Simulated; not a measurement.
# BaLiF3 (Pm-3m): comparison of functionals at one structure from a Python script

How far apart do the functionals lie for BaLiF3 (Pm-3m) at one structure? Wanted for BaLiF3 (Pm-3m): a comparison of functionals at one structure.

Program: an electronic-structure code, driven from Python. The levels of theory stand in the script. These are calculated values, not measurements.

## (1) Starting point

It takes space group Pm-3m (No. 221, cubic). Conventional cell: a = 3.989 Å, b = 3.989 Å, c = 3.989 Å, α = 90.00°, β = 90.00°, γ = 90.00°. Around Ba (site symmetry m-3m) lie 12 F at 2.82 Å. Around Li (site symmetry m-3m) lie 6 F at 1.99 Å. Around F (site symmetry 4/mmm) lie 2 Li at 1.99 Å and 4 Ba at 2.82 Å.

The script holds or builds the structure itself.

## (2) The script

run_xc.py reads:

```python
"""Functional comparison for BaLiF3 (totals differ with the potentials too)."""

import warnings

import dft as az
import pandas as pd

SMEARING = "fixed"
KGRID = (6, 6, 6)

warnings.simplefilter("ignore", az.DeckWarning)

lattice = az.Lattice.of(
    [3.98858164, 0.0, 0.0],
    [0.0, 3.98858164, 0.0],
    [0.0, 0.0, 3.98858164],
)
sites = [
    ("Ba", [0.0, 0.0, 0.0]),
    ("Li", [0.5, 0.5, 0.5]),
    ("F", [0.0, 0.5, 0.5]),
    ("F", [0.5, 0.5, 0.0]),
    ("F", [0.5, 0.0, 0.5]),
]
system = az.Crystal(lattice=lattice)
for symbol, position in sites:
    system = system.atom(symbol, position)

calculation = (
    system.calculation()
    .occupations(SMEARING)
    .basis(38 * az.Ry)
    .kpoints(*KGRID)
    .pseudopotentials("paw")
    .stress()
    .band_table()
)

rows = []
for value in ["blyp", "lda", "pbesol"]:
    report = calculation.functional(value).run().report
    rows.append((value, report["free_energy_ev"] / len(report["lattice"]["sites"]), report["n_iterations"], sum(report["stress_gpa"][i][i] for i in range(3)) / 3, report["gap_by_band_count_ev"], report["n_kpoints"]))

table = pd.DataFrame(rows, columns=["functional", "F/atom (eV)", "iterations", "P (GPa)", "gap by band count (eV)", "k-points"])
print(table.round(5).to_string(index=False))
```

## (3) The input behind the calls

The package turns the script's settings into the engine's input (first run):

```yaml
crystal:
  lattice:
    - [3.98858164, 0.0, 0.0]
    - [0.0, 3.98858164, 0.0]
    - [0.0, 0.0, 3.98858164]
  atoms:
    - { symbol: Ba, position: [0.0, 0.0, 0.0] }
    - { symbol: Li, position: [0.5, 0.5, 0.5] }
    - { symbol: F, position: [0.0, 0.5, 0.5] }
    - { symbol: F, position: [0.5, 0.5, 0.0] }
    - { symbol: F, position: [0.5, 0.0, 0.5] }
basis:
  ecutwfc: 517.016338673772
kpoints:
  mp_grid:
    grid: [6, 6, 6]
hamiltonian:
  xc: blyp
  pseudopotentials:
    kind: paw
scf:
  occupations:
    method: fixed
output:
  stress: true
  eigenvalues: true
```

## (4) Running it

Run with:

```sh
> python run_xc.py
```

The program printed:

```text
functional  F/atom (eV)  iterations  P (GPa)  gap by band count (eV)  k-points
      blyp  -1723.06836           6  5.10342                  6.9332        20
       lda  -1674.42109           7 -5.96666                  6.5667        20
    pbesol  -1695.23522           6 -1.68468                  6.5834        20
```

Run time: 9.3 s. Hardware: 1 thread of Arm Neoverse V1, shared host; peak memory 0.36 GiB.

## (5) Inputs of later runs

The engine's inputs for the other runs:

Run 2, against run 1:

```diff
@@ -18 +18 @@
-  xc: blyp
+  xc: lda
```

Run 3, against run 1:

```diff
@@ -18 +18 @@
-  xc: blyp
+  xc: pbesol
```

## (6) Run by run

One row for each of the 3 runs:

| run | functional | energy (eV/atom) | pressure (GPa) | gap on the mesh (eV) | SCF cycles | CPU time (s) |
| --- | --- | --- | --- | --- | --- | --- |
| 1 | blyp | -1723.0684 | 5.10 | 6.93 | 6 | 2.5 |
| 2 | lda | -1674.4211 | -5.97 | 6.57 | 7 | 2.9 |
| 3 | pbesol | -1695.2352 | -1.68 | 6.58 | 6 | 2.7 |

Totals under unlike functionals or potentials can't be compared directly.

## (7) Outcome

```
             quantity                         value
        runs compared                             3
pressure at this cell  -6.0 (lda) to 5.1 GPa (blyp)
      gap on the mesh  6.57 (lda) to 6.93 eV (blyp)
```

**Reading.** From lowest to highest: LDA (-6.0 GPa), PBEsol (-1.7 GPa) and BLYP (5.1 GPa). At a fixed cell a lower pressure usually means a smaller equilibrium volume, so LDA prefers the smallest cell and BLYP the largest. Gaps by band count in the reports: BLYP 6.93 eV, LDA 6.57 eV and PBEsol 6.58 eV (Kohn-Sham values on this mesh, as a rule under measured gaps). Reading the output:
- Pressure is positive in compression.
- The structure comes from a database of computed cells and needn't be a stable or known phase.
- Levels are Kohn-Sham eigenvalues on this mesh, without spin-orbit coupling.
- Total energies of different functionals can't be compared; pressures, moments and gaps at this one structure can.
